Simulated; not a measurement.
# ClH₆NSi₂Zn: Born-Oppenheimer dynamics

Aim: follow ClH₆NSi₂Zn for 30 steps with a Nosé-Hoover thermostat (1500 K) and see how far bonds stretch and how energy moves between motion and potential.

Method: BLYP/6-31G* with D3(BJ) with three-body dispersion; program: unnamed code, Gaussian basis.

### Step 1. Structure used throughout

The geometry comes from an earlier relaxation with PBE0-D4 in a triple-zeta def2 set; it is a stationary point, not always the lowest conformer.

SMILES `[SiH3][N]([SiH3])[Zn][Cl]`, 11 atoms, charge 0, spin multiplicity 1.

Atoms are counted from 1 here; the program's logs count them from 0.

Bond lengths: Si1–N2 1.726 Å, Si1–H6 1.491 Å, Si1–H7 1.489 Å, Si1–H8 1.489 Å, N2–Si3 1.726 Å, N2–Zn4 1.823 Å, Si3–H9 1.491 Å, Si3–H10 1.489 Å, Si3–H11 1.489 Å, Zn4–Cl5 2.085 Å. Angles: N2–Si1–H6 108.3°, N2–Si1–H7 111.7°, N2–Si1–H8 111.9°, H6–Si1–H7 108.7°, H6–Si1–H8 108.5°, H7–Si1–H8 107.7°, Si1–N2–Si3 123.9°, Si1–N2–Zn4 118.1°, Si3–N2–Zn4 118.1°, N2–Si3–H9 108.3°, N2–Si3–H10 111.7°, N2–Si3–H11 111.9°, H9–Si3–H10 108.7°, H9–Si3–H11 108.5°, H10–Si3–H11 107.7°, N2–Zn4–Cl5 180.0°.

### Step 2. The run

in.yaml

```yaml
crystal:
  periodic: [false, false, false]
  atoms:
    - {symbol: Si, position_ang: [-1.542841, 0.378179, -0.389714]}
    - {symbol: N, position_ang: [0.089749, 0.132458, 0.112768]}
    - {symbol: Si, position_ang: [1.022054, -1.261797, -0.293538]}
    - {symbol: Zn, position_ang: [0.878482, 1.425383, 1.127292]}
    - {symbol: Cl, position_ang: [1.780848, 2.904472, 2.287710]}
    - {symbol: H, position_ang: [-2.017849, 1.670619, 0.181758]}
    - {symbol: H, position_ang: [-2.436764, -0.712006, 0.089854]}
    - {symbol: H, position_ang: [-1.664511, 0.444697, -1.872534]}
    - {symbol: H, position_ang: [2.362231, -1.130072, 0.346147]}
    - {symbol: H, position_ang: [0.381754, -2.514204, 0.195414]}
    - {symbol: H, position_ang: [1.212246, -1.394529, -1.764657]}
basis:
  gaussian: {orbitals: "6-31G*"}
hamiltonian: {xc: {name: BLYP}, dispersion: d3bjatm}
md: {timestep: 0.5 fs, n_steps: 30, ensemble: nvt_nose_hoover, temperature: 1500, initial_velocities: maxwell_boltzmann, seed: 511}
```

Run with:

```
$ dft run in.yaml --threads 4 --pin off --events-out ev --progress --plain --max-ram 11315MiB
```

What it wrote:

```text
Functional definition: BLYP
  name "BLYP"
  cite "Becke, Phys. Rev. A 38, 3098 (1988) doi:10.1103/PhysRevA.38.3098"
  cite "Lee, Yang & Parr, Phys. Rev. B 37, 785 (1988) doi:10.1103/PhysRevB.37.785"
  parameter beta = 0.0042
  parameter a = 0.04918
  parameter b = 0.132
  parameter c = 0.2533
  parameter d = 0.349
  exchange = b88_x(beta = beta)
  correlation = lyp_c(a = a, b = b, c = c, d = d)
1469 factors; their error is unknown
mean field evaluation 1: about -78263.4170 eV, gradient 9.4e1 eV
mean field evaluation 2: about -78167.7130 eV, gradient 2.0e2 eV
mean field evaluation 4: about -78276.8825 eV, gradient 3.1e1 eV
mean field evaluation 8: about -78278.6801 eV, gradient 1.2e-1 eV
mean field evaluation 16: about -78278.5951 eV, gradient 1.5e-4 eV
mean field -78278.59514182 eV, -2876.6853123245 hartree, gradient 1.4e-5 eV, S^2 0.000000; 0 other end points of the search recorded, 0 dependent functions left out
the calculation of the forces begins
reference -78278.59555397 eV, -2876.6853274705 hartree; 44, 44 occupied and 76, 76 virtual orbitals, 1469 factors
md step     0: t =     0.00 fs  T =  1500.0 K  F+E_penalty+E_count = -78279.28516530 eV  E_kin = 1.745010 eV  conserved = -78277.54015531 eV  (29 SCF iters)
these checks for a lower state are left out or cut short: starts, cluster_reference, orbital_swaps, neighbouring_geometries, increment
1469 factors; their error is unknown
mean field -78278.56103607 eV, -2876.6840589610 hartree, gradient 1.0e-5 eV, S^2 0.000000; 0 other end points of the search recorded, 0 dependent functions left out
the calculation of the forces begins
reference -78278.56144812 eV, -2876.6840741037 hartree; 44, 44 occupied and 76, 76 virtual orbitals, 1469 factors
md step     1: t =     0.50 fs  T =  1471.1 K  F+E_penalty+E_count = -78279.25118879 eV  E_kin = 1.711353 eV  conserved = -78277.53983611 eV  (29 SCF iters, 3 dispersion substeps)
these checks for a lower state are left out or cut short: starts, cluster_reference, orbital_swaps, neighbouring_geometries, increment
1469 factors; their error is unknown
mean field evaluation 32: about -78278.4650 eV, gradient 1.0e-5 eV
mean field -78278.46495445 eV, -2876.6805280268 hartree, gradient 1.0e-5 eV, S^2 0.000000; 0 other end points of the search recorded, 0 dependent functions left out
the calculation of the forces begins
reference -78278.46536646 eV, -2876.6805431678 hartree; 44, 44 occupied and 76, 76 virtual orbitals, 1469 factors
md step     2: t =     1.00 fs  T =  1389.5 K  F+E_penalty+E_count = -78279.15525358 eV  E_kin = 1.616429 eV  conserved = -78277.53882722 eV  (30 SCF iters, 3 dispersion substeps)
[... from here on, the SCF cycles and remarks between the steps are left out ...]
md step     3: t =     1.50 fs  T =  1269.1 K  F+E_penalty+E_count = -78279.01359834 eV  E_kin = 1.476368 eV  conserved = -78277.53724053 eV  (30 SCF iters, 3 dispersion substeps)
md step     4: t =     2.00 fs  T =  1131.3 K  F+E_penalty+E_count = -78278.85137065 eV  E_kin = 1.316036 eV  conserved = -78277.53536308 eV  (30 SCF iters, 3 dispersion substeps)
md step     5: t =     2.50 fs  T =  1000.9 K  F+E_penalty+E_count = -78278.69795094 eV  E_kin = 1.164347 eV  conserved = -78277.53366278 eV  (30 SCF iters, 3 dispersion substeps)
md step     6: t =     3.00 fs  T =   900.2 K  F+E_penalty+E_count = -78278.57971786 eV  E_kin = 1.047188 eV  conserved = -78277.53263483 eV  (30 SCF iters, 3 dispersion substeps)
md step     7: t =     3.50 fs  T =   842.6 K  F+E_penalty+E_count = -78278.51257012 eV  E_kin = 0.980185 eV  conserved = -78277.53255185 eV  (31 SCF iters, 3 dispersion substeps)
md step     8: t =     4.00 fs  T =   829.4 K  F+E_penalty+E_count = -78278.49786678 eV  E_kin = 0.964816 eV  conserved = -78277.53329865 eV  (31 SCF iters, 3 dispersion substeps)
md step     9: t =     4.50 fs  T =   851.0 K  F+E_penalty+E_count = -78278.52407147 eV  E_kin = 0.989966 eV  conserved = -78277.53445688 eV  (31 SCF iters, 3 dispersion substeps)
md step    10: t =     5.00 fs  T =   892.1 K  F+E_penalty+E_count = -78278.57292016 eV  E_kin = 1.037844 eV  conserved = -78277.53555673 eV  (31 SCF iters, 3 dispersion substeps)
md step    11: t =     5.50 fs  T =   937.7 K  F+E_penalty+E_count = -78278.62650406 eV  E_kin = 1.090845 eV  conserved = -78277.53629646 eV  (30 SCF iters, 3 dispersion substeps)
md step    12: t =     6.00 fs  T =   976.7 K  F+E_penalty+E_count = -78278.67203673 eV  E_kin = 1.136254 eV  conserved = -78277.53660463 eV  (30 SCF iters, 3 dispersion substeps)
md step    13: t =     6.50 fs  T =  1003.7 K  F+E_penalty+E_count = -78278.70324211 eV  E_kin = 1.167698 eV  conserved = -78277.53657813 eV  (30 SCF iters, 3 dispersion substeps)
md step    14: t =     7.00 fs  T =  1017.8 K  F+E_penalty+E_count = -78278.71915936 eV  E_kin = 1.184052 eV  conserved = -78277.53637729 eV  (30 SCF iters, 3 dispersion substeps)
md step    15: t =     7.50 fs  T =  1020.5 K  F+E_penalty+E_count = -78278.72182822 eV  E_kin = 1.187200 eV  conserved = -78277.53615433 eV  (30 SCF iters, 3 dispersion substeps)
md step    16: t =     8.00 fs  T =  1014.1 K  F+E_penalty+E_count = -78278.71401048 eV  E_kin = 1.179800 eV  conserved = -78277.53601229 eV  (29 SCF iters, 3 dispersion substeps)
md step    17: t =     8.50 fs  T =  1000.3 K  F+E_penalty+E_count = -78278.69759310 eV  E_kin = 1.163688 eV  conserved = -78277.53599852 eV  (30 SCF iters, 3 dispersion substeps)
md step    18: t =     9.00 fs  T =   979.2 K  F+E_penalty+E_count = -78278.67285933 eV  E_kin = 1.139154 eV  conserved = -78277.53610518 eV  (30 SCF iters, 3 dispersion substeps)
md step    19: t =     9.50 fs  T =   949.9 K  F+E_penalty+E_count = -78278.63860756 eV  E_kin = 1.105047 eV  conserved = -78277.53627771 eV  (31 SCF iters, 3 dispersion substeps)
md step    20: t =    10.00 fs  T =   910.9 K  F+E_penalty+E_count = -78278.59301938 eV  E_kin = 1.059650 eV  conserved = -78277.53641296 eV  (30 SCF iters, 3 dispersion substeps)
md step    21: t =    10.50 fs  T =   861.5 K  F+E_penalty+E_count = -78278.53521716 eV  E_kin = 1.002217 eV  conserved = -78277.53637587 eV  (31 SCF iters, 3 dispersion substeps)
md step    22: t =    11.00 fs  T =   803.7 K  F+E_penalty+E_count = -78278.46729794 eV  E_kin = 0.934983 eV  conserved = -78277.53602238 eV  (31 SCF iters, 3 dispersion substeps)
md step    23: t =    11.50 fs  T =   743.7 K  F+E_penalty+E_count = -78278.39637816 eV  E_kin = 0.865148 eV  conserved = -78277.53526748 eV  (31 SCF iters, 3 dispersion substeps)
md step    24: t =    12.00 fs  T =   692.6 K  F+E_penalty+E_count = -78278.33560216 eV  E_kin = 0.805777 eV  conserved = -78277.53418946 eV  (31 SCF iters, 3 dispersion substeps)
md step    25: t =    12.50 fs  T =   665.5 K  F+E_penalty+E_count = -78278.30260494 eV  E_kin = 0.774190 eV  conserved = -78277.53311065 eV  (31 SCF iters, 3 dispersion substeps)
md step    26: t =    13.00 fs  T =   676.4 K  F+E_penalty+E_count = -78278.31440859 eV  E_kin = 0.786917 eV  conserved = -78277.53253560 eV  (31 SCF iters, 3 dispersion substeps)
md step    27: t =    13.50 fs  T =   732.7 K  F+E_penalty+E_count = -78278.37985268 eV  E_kin = 0.852397 eV  conserved = -78277.53288909 eV  (30 SCF iters, 3 dispersion substeps)
md step    28: t =    14.00 fs  T =   829.6 K  F+E_penalty+E_count = -78278.49340272 eV  E_kin = 0.965073 eV  conserved = -78277.53421771 eV  (30 SCF iters, 3 dispersion substeps)
md step    29: t =    14.50 fs  T =   949.7 K  F+E_penalty+E_count = -78278.63457042 eV  E_kin = 1.104876 eV  conserved = -78277.53612404 eV  (30 SCF iters, 3 dispersion substeps)
these checks for a lower state are left out or cut short: starts, cluster_reference, orbital_swaps, neighbouring_geometries, increment
1469 factors; their error is unknown
mean field -78278.08620361 eV, -2876.6666091902 hartree, gradient 1.5e-5 eV, S^2 0.000000; 0 other end points of the search recorded, 0 dependent functions left out
the calculation of the forces begins
reference -78278.08661921 eV, -2876.6666244633 hartree; 44, 44 occupied and 76, 76 virtual orbitals, 1469 factors
1469 factors; their error is unknown
mean field evaluation 256: about -78272.7374 eV, gradient 4.4e1 eV
mean field -78278.08620361 eV, -2876.6666091902 hartree, gradient 1.5e-5 eV, S^2 0.000000; 1 other end points of the search recorded, 0 dependent functions left out
the calculation of the forces begins
reference -78278.08661921 eV, -2876.6666244633 hartree; 44, 44 occupied and 76, 76 virtual orbitals, 1469 factors
md step    30: t =    15.00 fs  T =  1068.4 K  F+E_penalty+E_count = -78278.77381541 eV  E_kin = 1.242865 eV  conserved = -78277.53801569 eV  (28 SCF iters, 3 dispersion substeps)
Total energy: -78278.77423101 eV, -2876.6918937309 hartree
Atom 0 at    -1.621322     0.390006    -0.429160 Å, force     0.149527     1.135029     1.121857 eV/Å
Atom 1 at     0.057766     0.197155     0.034128 Å, force    -0.427740    -0.505800    -0.594501 eV/Å
Atom 2 at     1.082025    -1.186149    -0.188230 Å, force    -2.503187    -1.452162    -1.989189 eV/Å
Atom 3 at     0.875299     1.349047     1.078580 Å, force     0.820753     2.245194     1.520011 eV/Å
Atom 4 at     1.820007     2.936762     2.349067 Å, force    -0.549685    -1.054764    -0.799437 eV/Å
Atom 5 at    -2.021284     1.716127     0.233609 Å, force    -0.075143    -0.564993    -0.101082 eV/Å
Atom 6 at    -2.371542    -0.757962     0.099667 Å, force    -0.415826    -0.327453     0.110830 eV/Å
Atom 7 at    -2.002537     0.613545    -1.827963 Å, force     0.227137    -0.166277    -0.682425 eV/Å
Atom 8 at     2.380846    -0.707936    -0.104485 Å, force     2.387849     0.539156     0.509492 eV/Å
Atom 9 at     0.739672    -2.352310     0.691909 Å, force     0.240010     0.089097     0.123224 eV/Å
Atom 10 at     0.901385    -1.667565    -1.657342 Å, force     0.146305     0.062974     0.781220 eV/Å
Dipole moment:    -0.136282    -0.407277    -0.223604 e Å
```

Wall time 37 s (4 threads of Intel Xeon Platinum 8375C at 2.90GHz, shared host).

### Step 3. The trajectory

One row in 2; energies are counted from the first frame:

| time (fs) | T (K) | potential (meV) | conserved (meV) | Si3–H9 (Å) |
| --- | --- | --- | --- | --- |
| 0.0 | 1500 | 0.0 | 0.00 | 1.491 |
| 1.0 | 1389 | 129.9 | 1.33 | 1.566 |
| 2.0 | 1131 | 433.8 | 4.79 | 1.635 |
| 3.0 | 900 | 705.4 | 7.52 | 1.689 |
| 4.0 | 829 | 787.3 | 6.86 | 1.724 |
| 5.0 | 892 | 712.2 | 4.60 | 1.738 |
| 6.0 | 977 | 613.1 | 3.55 | 1.730 |
| 7.0 | 1018 | 566.0 | 3.78 | 1.701 |
| 8.0 | 1014 | 571.2 | 4.14 | 1.653 |
| 9.0 | 979 | 612.3 | 4.05 | 1.587 |
| 10.0 | 911 | 692.1 | 3.74 | 1.512 |
| 11.0 | 804 | 817.9 | 4.13 | 1.435 |
| 12.0 | 693 | 949.6 | 5.97 | 1.372 |
| 13.0 | 676 | 970.8 | 7.62 | 1.339 |
| 14.0 | 830 | 791.8 | 5.94 | 1.344 |
| 15.0 | 1068 | 511.4 | 2.14 | 1.387 |

Positions (Å) and forces (eV/Å) at 15.0 fs:

```xyz
11

Si   -1.621    0.390   -0.429    0.150    1.135    1.122
N     0.058    0.197    0.034   -0.428   -0.506   -0.595
Si    1.082   -1.186   -0.188   -2.503   -1.452   -1.989
Zn    0.875    1.349    1.079    0.821    2.245    1.520
Cl    1.820    2.937    2.349   -0.550   -1.055   -0.799
H    -2.021    1.716    0.234   -0.075   -0.565   -0.101
H    -2.372   -0.758    0.100   -0.416   -0.327    0.111
H    -2.003    0.614   -1.828    0.227   -0.166   -0.682
H     2.381   -0.708   -0.104    2.388    0.539    0.509
H     0.740   -2.352    0.692    0.240    0.089    0.123
H     0.901   -1.668   -1.657    0.146    0.063    0.781
```

### Step 4. Outcome

| quantity | value |
| --- | --- |
| length | 30 steps of 0.5 fs |
| temperature, first and last frame | 1500, 1068 K |
| temperature, second half | mean 869 K, from 665 to 1068 K |
| swing of the potential | 983 meV |
| largest change of the conserved energy | 7.62 meV |
| range of Si3–H9 | 1.336 to 1.738 Å |

The temperature starts at 1500 K and ranges from 665 to 1500 K; in so small a system it swings widely. The conserved energy moves by 7.62 meV, 0.8 % of the potential's swing, so the step is short enough for this stretch. Si3–H9 swings most, by 0.40 Å; no bond breaks. A run of 15 fs gives no averages.
